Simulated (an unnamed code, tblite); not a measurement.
# The cluster C3Ti3: spin states and exact exchange

Is the singlet the ground state of the cluster C3Ti3? Other spin states are computed and compared level by level.

Program: unnamed code, Gaussian basis. Level of theory: as each input shows. These are calculated values, not measurements.

Levels to be run: triplet, relaxed (GFN1-xTB, GFN2-xTB, PBE0-D4/def2-TZVP, PBE-D4/def2-TZVP, r2SCAN-D4/def2-TZVP, PBE-QIDH/def2-TZVP, BHLYP-D4/def2-TZVP, HF/STO-3G, CCSD(T)/def2-SVP, MP2/def2-TZVP); quintet, relaxed (GFN1-xTB, GFN2-xTB, PBE0-D4/def2-TZVP, PBE-D4/def2-TZVP, r2SCAN-D4/def2-TZVP, PBE-QIDH/def2-TZVP, BHLYP-D4/def2-TZVP, HF/STO-3G, CCSD(T)/def2-SVP, MP2/def2-TZVP); broken-symmetry singlet, at the geometry of the singlet (PBE0-D4/def2-TZVP, PBE-D4/def2-TZVP, r2SCAN-D4/def2-TZVP); the singlet's energies come from earlier runs.

2 further runs of the same task are left out: 2 set aside as unsound or not needed. Runs told in other sessions of the task aren't counted.

## (1) The geometry

The singlet was relaxed beforehand with PBE0-D4/def2-SVP. At that level it is the lowest of the isomers that a small search found.

6 atoms, charge 0, spin multiplicity 1.

Atoms are counted from 1 here; the program's logs count them from 0.

Bond lengths: Ti1–C4 1.905 Å, Ti1–C5 1.880 Å, Ti2–C4 2.050 Å, Ti2–C5 2.268 Å, Ti2–C6 1.993 Å, Ti3–C4 2.155 Å, Ti3–C5 1.899 Å, Ti3–C6 1.876 Å, C4–C5 1.596 Å, C4–C6 1.438 Å. Angles: C4–Ti1–C5 49.9°, C4–Ti2–C5 43.0°, C4–Ti2–C6 41.7°, C5–Ti2–C6 72.6°, C4–Ti3–C5 45.8°, C4–Ti3–C6 41.1°, C5–Ti3–C6 84.2°, Ti1–C4–Ti2 78.0°, Ti1–C4–Ti3 120.9°, Ti1–C4–C5 64.3°, Ti1–C4–C6 143.9°, Ti2–C4–Ti3 75.0°, Ti2–C4–C5 75.8°, Ti2–C4–C6 67.0°, Ti3–C4–C5 58.6°, Ti3–C4–C6 59.0°, C5–C4–C6 113.0°, Ti1–C5–Ti2 73.1° and more.

No spin-orbit coupling is included.

## (2) Relaxing the triplet

in.yaml

```yaml
crystal:
  periodic: [false, false, false]
  atoms:
    - {symbol: Ti, position_ang: [0.553341, -1.801407, 0.509368]}
    - {symbol: Ti, position_ang: [-1.241389, -0.096646, 0.782114]}
    - {symbol: Ti, position_ang: [0.378409, 1.671451, -0.117353]}
    - {symbol: C, position_ang: [0.142563, -0.389591, -0.701426]}
    - {symbol: C, position_ang: [1.014284, 0.020203, 0.571573]}
    - {symbol: C, position_ang: [-0.847208, 0.595981, -1.044266]}
basis:
  gaussian: {orbitals: def2-SVP}
magnetization: {spin_polarized: true, initial_magnetization: 2}
hamiltonian: {xc: pbe0, dispersion: d4}
scf: {lower_state_search: "off"}
output: {orbitals: {seedname: orbitals}}
relax: {f_tol: 0.02, max_steps: 100}
```

On the command line:

```
> dft run in.yaml --threads 4 --pin off --events-out ev --progress --plain --max-ram 4787MiB
```

The program printed, shortened:

```text
Functional definition: PBE0
  name "PBE0"
  cite "Adamo & Barone, J. Chem. Phys. 110, 6158 (1999) doi:10.1063/1.478522"
  cite "Perdew, Burke & Ernzerhof, Phys. Rev. Lett. 77, 3865 (1996) doi:10.1103/PhysRevLett.77.3865"
  parent pbe
[...]
1707 factors; integrals over basis functions are off by at most 2.1e-4 eV
[...]
mean field -72417.53581685 eV, -2661.2953549005 hartree, gradient 2.1e-6 eV, S^2 2.209465; 0 other end points of the search recorded, 0 dependent functions left out
[...]
reference -72417.53585660 eV, -2661.2953563613 hartree; 43, 41 occupied and 92, 94 virtual orbitals, 1707 factors
[...]
Total energy: -72417.96260784 eV, -2661.3110391801 hartree
Atom 0 at     0.547575    -1.807422     0.460168 Å, force    -0.005316    -0.002713    -0.003140 eV/Å
Atom 1 at    -1.227118    -0.228830     0.789991 Å, force     0.007767     0.000316     0.008009 eV/Å
Atom 2 at     0.518118     1.670158    -0.278923 Å, force     0.001944     0.002775     0.005930 eV/Å
Atom 3 at     0.155249    -0.335992    -0.695031 Å, force     0.007907    -0.004917     0.002567 eV/Å
Atom 4 at     0.905400     0.077724     0.700323 Å, force    -0.009936     0.006346    -0.006062 eV/Å
Atom 5 at    -0.899223     0.624352    -0.976519 Å, force    -0.002366    -0.001806    -0.007304 eV/Å
Dipole moment:     0.127507     0.152578     0.504072 e Å
Checks for a lower state left out: stability, starts, cluster_reference, orbital_swaps, neighbouring_geometries, increment
```

Wall time 70 s (4 threads of Arm Neoverse V1, shared host); peak memory 0.66 GiB.

Step by step: (the energy doesn't fall at every step)

```
step  energy from step 1 (eV)  largest force component (eV/Å)
   1                   0.0000                          0.9780
   2                  -0.1318                          0.4306
   3                  -0.1924                          0.2197
   4                  -0.1710                          0.4892
   5                  -0.2020                          0.0792
   6                  -0.2025                          0.0802
   7                  -0.2029                          0.0099
```

Distances of close pairs at the start and the end, largest changes first:

```
   bond  before (Å)  after (Å)  change (Å)
Ti2–Ti3       2.561      2.792      +0.231
 Ti2–C5       2.268      2.156      -0.112
Ti1–Ti2       2.490      2.398      -0.092
 Ti3–C4       2.155      2.081      -0.074
 Ti1–C5       1.880      1.934      +0.054
  C4–C5       1.596      1.637      +0.041
 Ti3–C6       1.876      1.895      +0.019
 Ti2–C4       2.050      2.032      -0.018
```

## (3) Triplet, first pass, PBE-D4/def2-SVP

start.molden holds the orbitals of an earlier run on this state, given as this run's starting guess.

in.yaml

```yaml
crystal:
  periodic: [false, false, false]
  atoms:
    - {symbol: Ti, position_ang: [0.547575, -1.807422, 0.460168]}
    - {symbol: Ti, position_ang: [-1.227118, -0.228830, 0.789991]}
    - {symbol: Ti, position_ang: [0.518118, 1.670158, -0.278923]}
    - {symbol: C, position_ang: [0.155249, -0.335992, -0.695031]}
    - {symbol: C, position_ang: [0.905400, 0.077724, 0.700323]}
    - {symbol: C, position_ang: [-0.899223, 0.624352, -0.976519]}
basis:
  gaussian: {orbitals: def2-SVP, initial_orbitals: start.molden}
magnetization: {spin_polarized: true, initial_magnetization: 2}
hamiltonian: {xc: pbe, dispersion: d4}
output: {orbitals: {seedname: orbitals}}
```

Launched as before.

The program printed, shortened:

```text
Functional definition: PBE
  name "PBE"
  cite "Perdew, Burke & Ernzerhof, Phys. Rev. Lett. 77, 3865 (1996) doi:10.1103/PhysRevLett.77.3865"
  parent pbe
[...]
1614 factors; their error is unknown
[...]
mean field -72418.06391598 eV, -2661.3147621853 hartree, gradient 2.0e-5 eV, S^2 2.022203; 11 other end points of the search recorded, 0 dependent functions left out
reference -72418.06396680 eV, -2661.3147640532 hartree; 43, 41 occupied and 92, 94 virtual orbitals, 1614 factors
Total energy: -72418.33216185 eV, -2661.3246200393 hartree
```

Wall time 29 s (4 threads of Arm Neoverse V1, shared host).

From the report: HOMO -2.93 eV, LUMO -2.32 eV (over both spins); ⟨S²⟩ 2.022 (pure: 2.00).

## (4) Triplet, GFN1-xTB

Tight binding, by tblite at 300 K electronic temperature and without a spin-polarisation term:

```python
tblite.interface.Calculator('GFN1-xTB', numbers, positions, charge=0, uhf=2).singlepoint()
```

Energy -268.0719 eV.

## (5) Triplet, GFN2-xTB

Tight binding, by tblite at 300 K electronic temperature and without a spin-polarisation term:

```python
tblite.interface.Calculator('GFN2-xTB', numbers, positions, charge=0, uhf=2).singlepoint()
```

Energy -288.9901 eV.

## (6) Triplet, PBE0-D4/def2-TZVP

Edit in.yaml of step 3 so:

```diff
@@ -10,5 +10,6 @@
 basis:
-  gaussian: {orbitals: def2-SVP, initial_orbitals: start.molden}
+  gaussian: {orbitals: def2-TZVP, initial_orbitals: start.molden}
 magnetization: {spin_polarized: true, initial_magnetization: 2}
-hamiltonian: {xc: pbe, dispersion: d4}
+hamiltonian: {xc: pbe0, dispersion: d4}
+scf: {omitted_lower_state_checks: [starts]}
 output: {orbitals: {seedname: orbitals}}
```

Launched as before.

The program printed, shortened:

```text
Functional definition: PBE0
  name "PBE0"
  cite "Adamo & Barone, J. Chem. Phys. 110, 6158 (1999) doi:10.1063/1.478522"
  cite "Perdew, Burke & Ernzerhof, Phys. Rev. Lett. 77, 3865 (1996) doi:10.1103/PhysRevLett.77.3865"
  parent pbe
[...]
1938 factors; their error is unknown
[...]
mean field -72430.24056354 eV, -2661.7622457297 hartree, gradient 2.3e-5 eV, S^2 2.245902; 0 other end points of the search recorded, 0 dependent functions left out
reference -72430.24059720 eV, -2661.7622469667 hartree; 43, 41 occupied and 185, 187 virtual orbitals, 1938 factors
Total energy: -72430.46527032 eV, -2661.7705035517 hartree
Checks for a lower state left out: starts
```

It took 62 s on 4 threads of Arm Neoverse V1, shared host; peak memory 1.8 GiB.

HOMO -3.98 eV, LUMO -1.63 eV (over both spins); ⟨S²⟩ 2.246 (pure: 2.00). Doubts: spin contamination.

## (7) Triplet, PBE-D4/def2-TZVP

Edit in.yaml of step 6 so:

```diff
@@ -12,3 +12,3 @@
 magnetization: {spin_polarized: true, initial_magnetization: 2}
-hamiltonian: {xc: pbe0, dispersion: d4}
+hamiltonian: {xc: pbe, dispersion: d4}
 scf: {omitted_lower_state_checks: [starts]}
```

Same command.

The program printed, shortened:

```text
Functional definition: PBE
  name "PBE"
  cite "Perdew, Burke & Ernzerhof, Phys. Rev. Lett. 77, 3865 (1996) doi:10.1103/PhysRevLett.77.3865"
  parent pbe
[...]
1779 factors; their error is unknown
[...]
mean field -72430.64117553 eV, -2661.7769679488 hartree, gradient 2.9e-5 eV, S^2 2.029148; 0 other end points of the search recorded, 0 dependent functions left out
reference -72430.64121926 eV, -2661.7769695558 hartree; 43, 41 occupied and 185, 187 virtual orbitals, 1779 factors
Total energy: -72430.90941430 eV, -2661.7868255419 hartree
Checks for a lower state left out: starts
```

It took 13 s on 4 threads of Arm Neoverse V1, shared host.

From the report: HOMO -3.16 eV, LUMO -2.58 eV (over both spins); ⟨S²⟩ 2.029 (pure: 2.00).

## (8) Triplet, r2SCAN-D4/def2-TZVP

Edit in.yaml of step 7 so:

```diff
@@ -12,3 +12,3 @@
 magnetization: {spin_polarized: true, initial_magnetization: 2}
-hamiltonian: {xc: pbe, dispersion: d4}
+hamiltonian: {xc: r2scan, dispersion: d4}
 scf: {omitted_lower_state_checks: [starts]}
```

The command is unchanged.

The program printed, shortened:

```text
Functional definition: r2SCAN
  name "r2SCAN"
  cite "Furness, Kaplan, Ning, Perdew & Sun, J. Phys. Chem. Lett. 11, 8208 (2020) doi:10.1021/acs.jpclett.0c02405"
  cite "Furness, Kaplan, Ning, Perdew & Sun, J. Phys. Chem. Lett. 11, 9248 (2020) doi:10.1021/acs.jpclett.0c03077"
  parent r2scan
[...]
1779 factors; their error is unknown
[...]
mean field -72447.36252428 eV, -2662.3914661813 hartree, gradient 1.7e-5 eV, S^2 2.130380; 0 other end points of the search recorded, 0 dependent functions left out
reference -72447.36255656 eV, -2662.3914673675 hartree; 43, 41 occupied and 185, 187 virtual orbitals, 1779 factors
Total energy: -72447.41298007 eV, -2662.3933203972 hartree
Checks for a lower state left out: starts
```

It took 85 s on 4 threads of Arm Neoverse V1, shared host; peak memory 1.1 GiB.

Report: HOMO -3.30 eV, LUMO -2.29 eV (over both spins); ⟨S²⟩ 2.130 (pure: 2.00).

## (9) Triplet, PBE-QIDH/def2-TZVP

Edit in.yaml of step 8 so:

```diff
@@ -12,4 +12,3 @@
 magnetization: {spin_polarized: true, initial_magnetization: 2}
-hamiltonian: {xc: r2scan, dispersion: d4}
+hamiltonian: {xc: {name: PBE-QIDH}}
 scf: {omitted_lower_state_checks: [starts]}
-output: {orbitals: {seedname: orbitals}}
```

The command is unchanged.

The program printed, shortened:

```text
Functional definition: PBE-QIDH
  name "PBE-QIDH"
  cite "Brémond, Sancho-García, Pérez-Jiménez & Adamo, J. Chem. Phys. 141, 031101 (2014) doi:10.1063/1.4890314"
  cite "Perdew, Burke & Ernzerhof, Phys. Rev. Lett. 77, 3865 (1996) doi:10.1103/PhysRevLett.77.3865"
[...]
1810 factors; integrals over basis functions are off by at most 1.0e-3 eV
[...]
mean field -72401.21193756 eV, -2660.6954634014 hartree, gradient 2.4e-6 eV, S^2 3.350411; 0 other end points of the search recorded, 0 dependent functions left out
18 core orbitals not correlated: weight in the atoms' cores, before any rotation towards them, 1.000 or more for the frozen orbitals, at most 0.000 for the correlated occupied ones
reference -72401.21195209 eV, -2660.6954639351 hartree; 25, 23 occupied and 185, 187 virtual orbitals, 1810 factors
second order -51.62758429 eV of doubles, -0.00000000 eV of singles
Total energy: -72418.42114685 eV, -2661.3278901778 hartree
Checks for a lower state left out: starts
```

It took 53 s on 4 threads of Arm Neoverse V1, shared host; peak memory 1.2 GiB.

⟨S²⟩ 3.350 (pure: 2.00). Doubts: spin contamination.

## (10) Triplet, BHLYP-D4/def2-TZVP

Edit in.yaml of step 9 so:

```diff
@@ -12,3 +12,4 @@
 magnetization: {spin_polarized: true, initial_magnetization: 2}
-hamiltonian: {xc: {name: PBE-QIDH}}
+hamiltonian: {xc: {name: BHLYP}, dispersion: d4}
 scf: {omitted_lower_state_checks: [starts]}
+output: {orbitals: {seedname: orbitals}}
```

The command is unchanged.

The program printed, shortened:

```text
Functional definition: BHLYP
  name "BHLYP"
  cite "Becke, J. Chem. Phys. 98, 1372 (1993) doi:10.1063/1.464304"
  cite "Becke, Phys. Rev. A 38, 3098 (1988) doi:10.1103/PhysRevA.38.3098"
  cite "Lee, Yang & Parr, Phys. Rev. B 37, 785 (1988) doi:10.1103/PhysRevB.37.785"
[...]
2223 factors; their error is unknown
[...]
mean field -72443.64605894 eV, -2662.2548885993 hartree, gradient 1.2e-5 eV, S^2 2.787367; 0 other end points of the search recorded, 0 dependent functions left out
reference -72443.64620704 eV, -2662.2548940415 hartree; 43, 41 occupied and 185, 187 virtual orbitals, 2223 factors
Total energy: -72444.09195672 eV, -2662.2712750402 hartree
Checks for a lower state left out: starts
```

It took 69 s on 4 threads of Arm Neoverse V1, shared host; peak memory 1.9 GiB.

HOMO -4.68 eV, LUMO -1.19 eV (over both spins); ⟨S²⟩ 2.787 (pure: 2.00). Doubts: spin contamination.

## (11) Triplet, HF/STO-3G

Edit in.yaml of step 10 so:

```diff
@@ -10,5 +10,5 @@
 basis:
-  gaussian: {orbitals: def2-TZVP, initial_orbitals: start.molden}
+  gaussian: {orbitals: STO-3G}
 magnetization: {spin_polarized: true, initial_magnetization: 2}
-hamiltonian: {xc: {name: BHLYP}, dispersion: d4}
+hamiltonian: {xc: hf}
 scf: {omitted_lower_state_checks: [starts]}
```

Same command.

The program printed, shortened:

```text
Functional definition: HF
  name "HF"
  cite "Fock, Z. Phys. 61, 126 (1930) doi:10.1007/BF01340294"
  parent pbe
[...]
955 factors; integrals over basis functions are off by at most 1.2e-4 eV
[...]
mean field -71597.64130876 eV, -2631.1647874727 hartree, gradient 2.6e-5 eV, S^2 3.446126; 0 other end points of the search recorded, 0 dependent functions left out
reference -71597.64130876 eV, -2631.1647874727 hartree; 43, 41 occupied and 26, 28 virtual orbitals, 955 factors
Total energy: -71597.64130876 eV, -2631.1647874727 hartree
Checks for a lower state left out: starts
```

Wall time 2.3 s (4 threads of Arm Neoverse V1, shared host).

Report: HOMO -3.00 eV, LUMO 5.17 eV (over both spins); ⟨S²⟩ 3.446 (pure: 2.00). Doubts: spin contamination.

## (12) Triplet, CCSD(T)/def2-SVP

Edit in.yaml of step 11 so:

```diff
@@ -10,6 +10,6 @@
 basis:
-  gaussian: {orbitals: STO-3G}
+  gaussian: {orbitals: def2-SVP, initial_orbitals: start.molden}
 magnetization: {spin_polarized: true, initial_magnetization: 2}
-hamiltonian: {xc: hf}
-scf: {omitted_lower_state_checks: [starts]}
+correlation: {method: ccsd_t}
+scf: {omitted_lower_state_checks: [starts, cluster_reference]}
 output: {orbitals: {seedname: orbitals}}
```

The command is unchanged.

The program printed, shortened:

```text
Functional definition: HF
  name "HF"
  cite "Fock, Z. Phys. 61, 126 (1930) doi:10.1007/BF01340294"
  parent pbe
[...]
1487 factors; integrals over basis functions are off by at most 9.7e-4 eV
[...]
mean field -72329.95108207 eV, -2658.0766752644 hartree, gradient 3.5e-6 eV, S^2 4.594662; 0 other end points of the search recorded, 0 dependent functions left out
[...]
second order -30.59197518 eV of doubles, -0.00000000 eV of singles
cycle   1  -29.31080974 eV  change     1.3e0 eV  update   3.3e-1
[...]
cycle  32  -33.38485257 eV  change   -2.2e-5 eV  update   1.8e-5
perturbative correction -3.12783665 eV, -0.1149458766 hartree
WARN: the results are in doubt because among natural orbitals full CI differs from the method by -0.083 eV
Total energy: -72366.46377129 eV, -2659.4184918438 hartree
In doubt: among natural orbitals full CI differs from the method by -0.083 eV
Checks for a lower state left out: starts, cluster_reference
```

Run time: 4.2 min. Hardware: 4 threads of Arm Neoverse V1, shared host; peak memory 2.6 GiB.

From the report: Hartree-Fock HOMO -5.72 eV, LUMO 0.56 eV (over both spins); ⟨S²⟩ 4.595 (pure: 2.00); T1 0.108. Doubts: state flagged by the program, large T1 diagnostic, spin contamination.

[end of part 1 of 3]
